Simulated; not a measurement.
# ZrS: a line through an energy map

Aim: follow the energy of ZrS (Fm-3m, No. 225; 2 atoms in the cell) along one coordinate, total spin moment of the cell, held fixed, with the other held at volume per atom = 18.44 Å³.

The COD entry's cell or inner coordinates are ideal or old and differ from later refinements, so a difference from it is no clean test against experiment.

Computed with an electronic-structure code (DFT LDA, scalar-relativistic, plane waves, PAW, unless a step's input says otherwise).

55 further runs of the same task are left out: 55 set aside as unsound or not needed. Runs told in other sessions of the task aren't counted.

### 1 The system as given

It takes space group Fm-3m (No. 225, cubic). Conventional cell: a = 5.134 Å, b = 5.134 Å, c = 5.134 Å, α = 90.00°, β = 90.00°, γ = 90.00°. Zr (site symmetry m-3m) is surrounded by 6 S at 2.57 Å. S (site symmetry m-3m) has 6 Zr at 2.57 Å in its first shell of neighbours.

Structure file:

```
CELL_PARAMETERS angstrom
0.00000 2.56714 2.56714
2.56714 0.00000 2.56714
2.56714 2.56714 0.00000
ATOMIC_POSITIONS crystal
Zr 0.00000 0.00000 0.00000
S 0.50000 0.50000 0.50000
```

It is the result of an earlier relaxation at this level (volume 16.92 Å³/atom; gap on the mesh: none (metal)).

### 2 Plan of the line

The energy is mapped over volume and a fixed ferromagnetic moment.

The axes are (1) volume per atom: 9 values from 13.87 to 19.96 Å³; (2) total spin moment of the cell, held fixed: 11 values from 0.0 to 1.0 μB.

Nothing else is relaxed (shape and fractional coordinates fixed). Points are written as (first, second).

### 3 Grid point (18.44 Å³, 0.0 μB)

input.yaml reads:

```yaml
crystal:
  lattice:
    - [0.0, 2.6419716676, 2.6419716676]
    - [2.6419716676, 0.0, 2.6419716676]
    - [2.6419716676, 2.6419716676, 0.0]
  atoms:
    - { symbol: Zr, position: [0.0, 0.0, 0.0] }
    - { symbol: S, position: [0.5, 0.5, 0.5] }
basis:
  ecutwfc: 420
kpoints:
  mp_grid: { grid: [16, 16, 16] }
hamiltonian:
  xc: lda
  pseudopotentials: { kind: paw, paw: { folder: soft_1 } }
scf:
  occupations: { method: gaussian, width: 0.15 }
  lower_state_search: "off"
output:
  forces: true
  stress: true
  eigenvalues: true
```

On the command line:

```sh
dft run input.yaml --threads 2 --pin off --max-ram 4096MiB --backend cpu --events-out ev --progress --plain --runs-dir out
```

Output, cut to the lines that bear on the results:

```text
Warning: <dir> the record states the generating functional pbe (its physics header spells it `PBE`), which answers neither for hamiltonian.xc's functional nor for the lda family's — results may be inconsistent (PPs are generated against a specific XC)
[...]
Warning: RAYON_NUM_THREADS=2 ignored (pool sized by the plan → 2); use --threads N
[...]
Pseudopotentials: kind: paw
Pseudopotential: Zr, paw, valence charge 12, recommended cutoff 420 eV (normal), <dir>
Pseudopotential: S, paw, valence charge 6, recommended cutoff 420 eV (normal), <dir>
Functional definition: SPW92
[...]
Crystal: 2 atoms, lattice volume = 36.882 Å³
Basis set: ecut = 420 eV, 725 PW (Γ)
Bands: 13, of which v1, the nominal top of the filled ones, is band 9 counted from 1 (8 counted from 0)
Symmetry: 48 space group operations
Space group: Fm-3m (ITA 225), of the structure as read, at distance tolerance 3.3e-5 Å
k-points: 145 of 4096
[...]
SCF iter   1: F=—  HF=-4950.211617 eV  |F-HF|=—  |Δ(HF+E_count)|=         —  Δρ=2.78e-2  dr2=3.75e-1  ethr=3.10e-3  ⟨swp⟩=6.1  Hψ=26139  notcnv=0
[...]
SCF iter   7: F=-4950.102260 eV  HF=-4950.102260 eV  |F-HF|=1.05e-9  |Δ(HF+E_count)|=   2.86e-8  Δρ=2.87e-6  dr2=2.73e-9  ethr=5.56e-10  ⟨swp⟩=9.8  Hψ=12167  notcnv=0
[...]
SCF converged after 7 iterations
Free energy (F): -4950.102260 eV
[...]
E sigma→0 (E₀):  -4950.094836 eV
Entropy (-TS):   -0.014850 eV (-7.425 meV/atom)
Fermi energy:    13.994282 eV
[...]
--- Forces (eV/Å), atoms counted from 1 ---
  atom   1  Zr    -0.00000000     0.00000000    -0.00000000
  atom   2  S      0.00000000     0.00000000     0.00000000
[...]
--- Stress (GPa, compression-positive) ---
      -11.133070       0.000000      -0.000000
        0.000000     -11.133070       0.000000
       -0.000000      -0.000000     -11.133070
  P = ⅓ Tr σ = -11.1331 GPa (-111.331 kbar)
--- Band table (eV; the first three rows and the last of 145) ---
  k-point 0: bands = ["-35.8880", "-13.9049", "-13.9049", "-13.9049", "-1.6800", "10.5187", "10.5187", "10.5187", "12.6696", "12.6696", "12.6696", "13.3143", "13.3143", "15.6223", "21.2086", "26.0215", "26.0215"]
[...]
```

Wall time 1.3 s (2 threads of Intel Xeon 6975P-C (Granite Rapids), shared host); peak memory 0.41 GiB.

### 4 The run at (18.44 Å³, 0.1 μB)

Edit input.yaml of step 3 so:

```diff
@@ -6,3 +6,3 @@
   atoms:
-    - { symbol: Zr, position: [0.0, 0.0, 0.0] }
+    - { symbol: Zr, position: [0.0, 0.0, 0.0], spin: 0.1 }
     - { symbol: S, position: [0.5, 0.5, 0.5] }
@@ -22 +22,6 @@
   eigenvalues: true
+  populations: true
+magnetization:
+  spin_polarized: true
+  initial_magnetization: 0.1
+  spin_locking: { lock_magnetization: hard }
```

On the command line:

```sh
dft run input.yaml --threads 2 --pin off --max-ram 4096MiB --backend cpu --events-out ev --progress --plain --runs-dir out
```

Output, cut to the lines that bear on the results:

```text
[...]
SCF converged after 7 iterations
Stability checked in part: among states of this total moment the steps that led to this state did not find it unstable. No probe was made; neither looks for a lower state of another moment (fixed_total_moment; see scf.lower_state_search)
Magnetization: 0.1000 μB (9.0500 up, 8.9500 down)
Absolute magnetization: 0.1000 μB (∫|ρ↑−ρ↓|, with the PAW one-centre terms)
Spin contamination: 0.0000 ħ² per cell (⟨S²⟩ above its minimum at these occupations)
Per-site moments (μB) at R_I (Å): [(0.04890223003559387, 1.089813312885), (0.010588600461415779, 1.089813312885)]
Free energy (F): -4950.099529 eV
[...]
E sigma→0 (E₀):  -4950.091933 eV
Entropy (-TS):   -0.015191 eV (-7.596 meV/atom)
Fermi energy:    13.991413 (↑ 14.045830, ↓ 13.936997) eV
[...]
--- Forces (eV/Å), atoms counted from 1 ---
  atom   1  Zr    -0.00000000    -0.00000000     0.00000000
  atom   2  S      0.00000000    -0.00000000     0.00000000
[...]
--- Stress (GPa, compression-positive) ---
      -11.102774       0.000000      -0.000000
        0.000000     -11.102774      -0.000000
        0.000000       0.000000     -11.102774
  P = ⅓ Tr σ = -11.1028 GPa (-111.028 kbar)
--- Band table (eV; the first three rows and the last of 290) ---
  k-point 0 ↑: bands = ["-35.9050", "-13.9245", "-13.9245", "-13.9245", "-1.6890", "10.5105", "10.5105", "10.5105", "12.6472", "12.6472", "12.6472", "13.2950", "13.2950", "15.6055"]
[...]
--- Löwdin populations: 2 sites ---
  site symbol       q [e]    m [muB]
     0     Zr     11.7232     0.0886
     1      S      6.1375     0.0058
  spilling = 0.007737 (of n_electrons = 18.000000)
```

Run time: 2.5 s. Hardware: 2 threads of Intel Xeon 6975P-C (Granite Rapids), shared host; peak memory 0.43 GiB.

### 5 The run at (18.44 Å³, 0.2 μB)

Edit input.yaml of step 4 so:

```diff
@@ -6,3 +6,3 @@
   atoms:
-    - { symbol: Zr, position: [0.0, 0.0, 0.0], spin: 0.1 }
+    - { symbol: Zr, position: [0.0, 0.0, 0.0], spin: 0.2 }
     - { symbol: S, position: [0.5, 0.5, 0.5] }
@@ -25,3 +25,3 @@
   spin_polarized: true
-  initial_magnetization: 0.1
+  initial_magnetization: 0.2
   spin_locking: { lock_magnetization: hard }
```

On the command line:

```sh
dft run input.yaml --threads 2 --pin off --max-ram 4096MiB --backend cpu --events-out ev --progress --plain --runs-dir out
```

Output, cut to the lines that bear on the results:

```text
Warning: <dir> the record states the generating functional pbe (its physics header spells it `PBE`), which answers neither for hamiltonian.xc's functional nor for the lda family's — results may be inconsistent (PPs are generated against a specific XC)
[...]
Warning: output.stress: scf.convergence.dr2_threshold = 1e-7 eV (the SCF's general default) is looser than the 2e-10 eV advised for a printed stress (1e-10 eV for each atom of the cell: 2). What an SCF threshold leaves in a stress goes as its square root, and in the free energy as the [...]
Warning: RAYON_NUM_THREADS=2 ignored (pool sized by the plan → 2); use --threads N
[...]
Pseudopotentials: kind: paw
Pseudopotential: Zr, paw, valence charge 12, recommended cutoff 420 eV (normal), <dir>
Pseudopotential: S, paw, valence charge 6, recommended cutoff 420 eV (normal), <dir>
Functional definition: SPW92
[...]
Crystal: 2 atoms, lattice volume = 36.882 Å³
Basis set: ecut = 420 eV, 725 PW (Γ)
Bands: 14, of which v1, the nominal top of the filled ones, is band 9 counted from 1 (8 counted from 0)
Symmetry: 48 space group operations
[...]
Magnetization: 0.2000 μB (9.1000 up, 8.9000 down)
Absolute magnetization: 0.2000 μB (∫|ρ↑−ρ↓|, with the PAW one-centre terms)
Spin contamination: 0.0000 ħ² per cell (⟨S²⟩ above its minimum at these occupations)
Per-site moments (μB) at R_I (Å): [(0.09803978030773838, 1.089813312885), (0.020928251024408984, 1.089813312885)]
Free energy (F): -4950.091441 eV
[...]
E sigma→0 (E₀):  -4950.083558 eV
Entropy (-TS):   -0.015766 eV (-7.883 meV/atom)
Fermi energy:    13.984218 (↑ 14.091230, ↓ 13.877205) eV
[...]
--- Forces (eV/Å), atoms counted from 1 ---
  atom   1  Zr    -0.00000000     0.00000000     0.00000000
  atom   2  S      0.00000000    -0.00000000     0.00000000
[...]
--- Stress (GPa, compression-positive) ---
      -11.016727       0.000000      -0.000000
        0.000000     -11.016727      -0.000000
        0.000000      -0.000000     -11.016727
  P = ⅓ Tr σ = -11.0167 GPa (-110.167 kbar)
--- Band table (eV; the first three rows and the last of 290) ---
  k-point 0 ↑: bands = ["-35.9213", "-13.9434", "-13.9434", "-13.9434", "-1.6973", "10.5031", "10.5031", "10.5031", "12.6251", "12.6251", "12.6251", "13.2761", "13.2761", "15.5892"]
[...]
--- Löwdin populations: 2 sites ---
  site symbol       q [e]    m [muB]
     0     Zr     11.7224     0.1776
     1      S      6.1383     0.0111
  spilling = 0.007738 (of n_electrons = 18.000000)
```

It took 2.8 s on 2 threads of Intel Xeon 6975P-C (Granite Rapids), shared host; peak memory 0.44 GiB.

### 6 Grid point (18.44 Å³, 0.3 μB)

Edit input.yaml of step 5 so:

```diff
@@ -6,3 +6,3 @@
   atoms:
-    - { symbol: Zr, position: [0.0, 0.0, 0.0], spin: 0.2 }
+    - { symbol: Zr, position: [0.0, 0.0, 0.0], spin: 0.3 }
     - { symbol: S, position: [0.5, 0.5, 0.5] }
@@ -25,3 +25,3 @@
   spin_polarized: true
-  initial_magnetization: 0.2
+  initial_magnetization: 0.3
   spin_locking: { lock_magnetization: hard }
```

On the command line:

```sh
dft run input.yaml --threads 2 --pin off --max-ram 4096MiB --backend cpu --events-out ev --progress --plain --runs-dir out
```

Output, cut to the lines that bear on the results:

```text
[...]
SCF converged after 8 iterations
Stability checked in part: among states of this total moment the steps that led to this state did not find it unstable. No probe was made; neither looks for a lower state of another moment (fixed_total_moment; see scf.lower_state_search)
Magnetization: 0.3000 μB (9.1500 up, 8.8500 down)
Absolute magnetization: 0.3000 μB (∫|ρ↑−ρ↓|, with the PAW one-centre terms)
Spin contamination: 0.0001 ħ² per cell (⟨S²⟩ above its minimum at these occupations)
Per-site moments (μB) at R_I (Å): [(0.14730710083108126, 1.089813312885), (0.03110948812104563, 1.089813312885)]
Free energy (F): -4950.078170 eV
[...]
E sigma→0 (E₀):  -4950.070081 eV
Entropy (-TS):   -0.016178 eV (-8.089 meV/atom)
Fermi energy:    13.974329 (↑ 14.132624, ↓ 13.816035) eV
[...]
--- Forces (eV/Å), atoms counted from 1 ---
  atom   1  Zr    -0.00000000     0.00000000    -0.00000000
  atom   2  S      0.00000000    -0.00000000     0.00000000
[...]
--- Stress (GPa, compression-positive) ---
      -10.883893       0.000000      -0.000000
        0.000000     -10.883893       0.000000
        0.000000      -0.000000     -10.883893
  P = ⅓ Tr σ = -10.8839 GPa (-108.839 kbar)
--- Band table (eV; the first three rows and the last of 290) ---
  k-point 0 ↑: bands = ["-35.9356", "-13.9604", "-13.9604", "-13.9604", "-1.7056", "10.4957", "10.4957", "10.4957", "12.6038", "12.6038", "12.6038", "13.2580", "13.2580", "15.5730"]
[...]
--- Löwdin populations: 2 sites ---
  site symbol       q [e]    m [muB]
     0     Zr     11.7215     0.2668
     1      S      6.1391     0.0162
  spilling = 0.007746 (of n_electrons = 18.000000)
```

Wall time 2.9 s (2 threads of Intel Xeon 6975P-C (Granite Rapids), shared host); peak memory 0.43 GiB.

### 7 Grid point (18.44 Å³, 0.4 μB)

Edit input.yaml of step 6 so:

```diff
@@ -6,3 +6,3 @@
   atoms:
-    - { symbol: Zr, position: [0.0, 0.0, 0.0], spin: 0.3 }
+    - { symbol: Zr, position: [0.0, 0.0, 0.0], spin: 0.4 }
     - { symbol: S, position: [0.5, 0.5, 0.5] }
@@ -25,3 +25,3 @@
   spin_polarized: true
-  initial_magnetization: 0.3
+  initial_magnetization: 0.4
   spin_locking: { lock_magnetization: hard }
```

On the command line:

```sh
dft run input.yaml --threads 2 --pin off --max-ram 4096MiB --backend cpu --events-out ev --progress --plain --runs-dir out
```

Output, cut to the lines that bear on the results:

```text
Warning: <dir> the record states the generating functional pbe (its physics header spells it `PBE`), which answers neither for hamiltonian.xc's functional nor for the lda family's — results may be inconsistent (PPs are generated against a specific XC)
[...]
Warning: output.stress: scf.convergence.dr2_threshold = 1e-7 eV (the SCF's general default) is looser than the 2e-10 eV advised for a printed stress (1e-10 eV for each atom of the cell: 2). What an SCF threshold leaves in a stress goes as its square root, and in the free energy as the [...]
Warning: RAYON_NUM_THREADS=2 ignored (pool sized by the plan → 2); use --threads N
[...]
Pseudopotentials: kind: paw
Pseudopotential: Zr, paw, valence charge 12, recommended cutoff 420 eV (normal), <dir>
Pseudopotential: S, paw, valence charge 6, recommended cutoff 420 eV (normal), <dir>
Functional definition: SPW92
[...]
Crystal: 2 atoms, lattice volume = 36.882 Å³
Basis set: ecut = 420 eV, 725 PW (Γ)
Bands: 14, of which v1, the nominal top of the filled ones, is band 9 counted from 1 (8 counted from 0)
Symmetry: 48 space group operations
[...]
Magnetization: 0.4000 μB (9.2000 up, 8.8000 down)
Absolute magnetization: 0.4000 μB (∫|ρ↑−ρ↓|, with the PAW one-centre terms)
Spin contamination: 0.0001 ħ² per cell (⟨S²⟩ above its minimum at these occupations)
Per-site moments (μB) at R_I (Å): [(0.1963373646473702, 1.089813312885), (0.04142581180905553, 1.089813312885)]
Free energy (F): -4950.059811 eV
[...]
E sigma→0 (E₀):  -4950.051461 eV
Entropy (-TS):   -0.016701 eV (-8.350 meV/atom)
Fermi energy:    13.963060 (↑ 14.171690, ↓ 13.754429) eV
[...]
--- Forces (eV/Å), atoms counted from 1 ---
  atom   1  Zr    -0.00000000     0.00000000     0.00000000
  atom   2  S      0.00000000    -0.00000000    -0.00000000
[...]
--- Stress (GPa, compression-positive) ---
      -10.709324      -0.000000       0.000000
        0.000000     -10.709324      -0.000000
       -0.000000      -0.000000     -10.709324
  P = ⅓ Tr σ = -10.7093 GPa (-107.093 kbar)
--- Band table (eV; the first three rows and the last of 290) ---
  k-point 0 ↑: bands = ["-35.9467", "-13.9746", "-13.9746", "-13.9746", "-1.7146", "10.4875", "10.4875", "10.4875", "12.5836", "12.5836", "12.5836", "13.2414", "13.2414", "15.5568"]
[...]
--- Löwdin populations: 2 sites ---
  site symbol       q [e]    m [muB]
     0     Zr     11.7206     0.3557
     1      S      6.1396     0.0215
  spilling = 0.007763 (of n_electrons = 18.000000)
```

Wall time 2.7 s (2 threads of Intel Xeon 6975P-C (Granite Rapids), shared host); peak memory 0.43 GiB.

### 8 The run at (18.44 Å³, 0.5 μB)

Edit input.yaml of step 7 so:

```diff
@@ -6,3 +6,3 @@
   atoms:
-    - { symbol: Zr, position: [0.0, 0.0, 0.0], spin: 0.4 }
+    - { symbol: Zr, position: [0.0, 0.0, 0.0], spin: 0.5 }
     - { symbol: S, position: [0.5, 0.5, 0.5] }
@@ -25,3 +25,3 @@
   spin_polarized: true
-  initial_magnetization: 0.4
+  initial_magnetization: 0.5
   spin_locking: { lock_magnetization: hard }
```

On the command line:

```sh
dft run input.yaml --threads 2 --pin off --max-ram 4096MiB --backend cpu --events-out ev --progress --plain --runs-dir out
```

Output, cut to the lines that bear on the results:

```text
[...]
SCF converged after 8 iterations
Stability checked in part: among states of this total moment the steps that led to this state did not find it unstable. No probe was made; neither looks for a lower state of another moment (fixed_total_moment; see scf.lower_state_search)
Magnetization: 0.5000 μB (9.2500 up, 8.7500 down)
Absolute magnetization: 0.5000 μB (∫|ρ↑−ρ↓|, with the PAW one-centre terms)
Spin contamination: 0.0002 ħ² per cell (⟨S²⟩ above its minimum at these occupations)
Per-site moments (μB) at R_I (Å): [(0.24491617965698936, 1.089813312885), (0.05196143546351483, 1.089813312885)]
Free energy (F): -4950.036514 eV
[...]
E sigma→0 (E₀):  -4950.027879 eV
Entropy (-TS):   -0.017268 eV (-8.634 meV/atom)
Fermi energy:    13.952551 (↑ 14.209503, ↓ 13.695599) eV
[...]
--- Forces (eV/Å), atoms counted from 1 ---
  atom   1  Zr    -0.00000000    -0.00000000     0.00000000
  atom   2  S      0.00000000    -0.00000000     0.00000000
[...]
--- Stress (GPa, compression-positive) ---
      -10.495602       0.000000       0.000000
        0.000000     -10.495602       0.000000
        0.000000       0.000000     -10.495602
  P = ⅓ Tr σ = -10.4956 GPa (-104.956 kbar)
--- Band table (eV; the first three rows and the last of 290) ---
  k-point 0 ↑: bands = ["-35.9547", "-13.9859", "-13.9859", "-13.9859", "-1.7242", "10.4787", "10.4787", "10.4787", "12.5645", "12.5645", "12.5645", "13.2262", "13.2262", "15.5403"]
[...]
--- Löwdin populations: 2 sites ---
  site symbol       q [e]    m [muB]
     0     Zr     11.7200     0.4444
     1      S      6.1398     0.0271
  spilling = 0.007787 (of n_electrons = 18.000000)
```

Run time: 2.8 s. Hardware: 2 threads of Intel Xeon 6975P-C (Granite Rapids), shared host; peak memory 0.44 GiB.

### 9 The run at (18.44 Å³, 0.6 μB)

Edit input.yaml of step 8 so:

```diff
@@ -6,3 +6,3 @@
   atoms:
-    - { symbol: Zr, position: [0.0, 0.0, 0.0], spin: 0.5 }
+    - { symbol: Zr, position: [0.0, 0.0, 0.0], spin: 0.6 }
     - { symbol: S, position: [0.5, 0.5, 0.5] }
@@ -25,3 +25,3 @@
   spin_polarized: true
-  initial_magnetization: 0.5
+  initial_magnetization: 0.6
   spin_locking: { lock_magnetization: hard }
```

On the command line:

```sh
dft run input.yaml --threads 2 --pin off --max-ram 4096MiB --backend cpu --events-out ev --progress --plain --runs-dir out
```

Output, cut to the lines that bear on the results:

```text
Warning: <dir> the record states the generating functional pbe (its physics header spells it `PBE`), which answers neither for hamiltonian.xc's functional nor for the lda family's — results may be inconsistent (PPs are generated against a specific XC)
[...]
Warning: output.stress: scf.convergence.dr2_threshold = 1e-7 eV (the SCF's general default) is looser than the 2e-10 eV advised for a printed stress (1e-10 eV for each atom of the cell: 2). What an SCF threshold leaves in a stress goes as its square root, and in the free energy as the [...]
Warning: RAYON_NUM_THREADS=2 ignored (pool sized by the plan → 2); use --threads N
[...]
Pseudopotentials: kind: paw
Pseudopotential: Zr, paw, valence charge 12, recommended cutoff 420 eV (normal), <dir>
Pseudopotential: S, paw, valence charge 6, recommended cutoff 420 eV (normal), <dir>
Functional definition: SPW92
[...]
Crystal: 2 atoms, lattice volume = 36.882 Å³
Basis set: ecut = 420 eV, 725 PW (Γ)
Bands: 14, of which v1, the nominal top of the filled ones, is band 9 counted from 1 (8 counted from 0)
Symmetry: 48 space group operations
[...]
Magnetization: 0.6000 μB (9.3000 up, 8.7000 down)
Absolute magnetization: 0.6000 μB (∫|ρ↑−ρ↓|, with the PAW one-centre terms)
Spin contamination: 0.0002 ħ² per cell (⟨S²⟩ above its minimum at these occupations)
Per-site moments (μB) at R_I (Å): [(0.29316284493229977, 1.089813312885), (0.06249461413335316, 1.089813312885)]
Free energy (F): -4950.008469 eV
[...]
E sigma→0 (E₀):  -4949.999826 eV
Entropy (-TS):   -0.017286 eV (-8.643 meV/atom)
Fermi energy:    13.943317 (↑ 14.247242, ↓ 13.639392) eV
[...]
--- Forces (eV/Å), atoms counted from 1 ---
  atom   1  Zr    -0.00000000     0.00000000    -0.00000000
  atom   2  S      0.00000000    -0.00000000     0.00000000
[...]
--- Stress (GPa, compression-positive) ---
      -10.242037       0.000000      -0.000000
        0.000000     -10.242037       0.000000
       -0.000000       0.000000     -10.242037
  P = ⅓ Tr σ = -10.2420 GPa (-102.420 kbar)
--- Band table (eV; the first three rows and the last of 290) ---
  k-point 0 ↑: bands = ["-35.9605", "-13.9952", "-13.9952", "-13.9952", "-1.7339", "10.4698", "10.4698", "10.4698", "12.5460", "12.5460", "12.5460", "13.2123", "13.2123", "15.5238"]
[...]
--- Löwdin populations: 2 sites ---
  site symbol       q [e]    m [muB]
     0     Zr     11.7193     0.5328
     1      S      6.1400     0.0328
  spilling = 0.007815 (of n_electrons = 18.000000)
```

Run time: 2.7 s. Hardware: 2 threads of Intel Xeon 6975P-C (Granite Rapids), shared host; peak memory 0.43 GiB.

(Continued in part 2 of 2.)
